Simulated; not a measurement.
## InAg: the effect of functional

The system is InAg.

```
In Ag
1.0
     3.53274    0.00000    0.00000
     0.00000    3.53274    0.00000
     0.00000    0.00000    3.53274
In Ag
1 1
Cartesian
  1.7664 1.7664 1.7664
  0.0000 0.0000 0.0000
```

The cell comes from a database or a generator and needn't be the stable form of this composition.

The cell isn't the ideal one: volume scaled by 1.06.

Alike in all runs:

```yaml
Program: an electronic-structure code
Task: single point
Potentials_or_basis: all-electron LAPW, scalar-relativistic
Basis_error_allowed: 0.001 eV/atom
k_mesh: 8 × 8 × 8
Occupations: fermi-dirac, width 0.05 eV
Spin: no spin polarisation
```

Problem. One run gave: pressure -5.3 GPa. Which functional did it use?
A. r2SCAN
B. PBEsol
C. LDA

Solution. B.

```csv
functional,cutoff,pressure (GPa)
LDA,210 eV (chosen from the basis error),-7.8
PBEsol,209 eV (chosen from the basis error),-5.3
r2SCAN,209 eV (chosen from the basis error),-3.5
```

Wall times with 2 atoms in the input: LDA single point, 8.8 s; PBEsol single point, 13 s; r2SCAN single point, 15 s. They ran on one thread of Intel Xeon at 2.7 GHz. The times give a sense of scale, and aren't a controlled comparison. The hosts were shared with other jobs. The program was a development build.
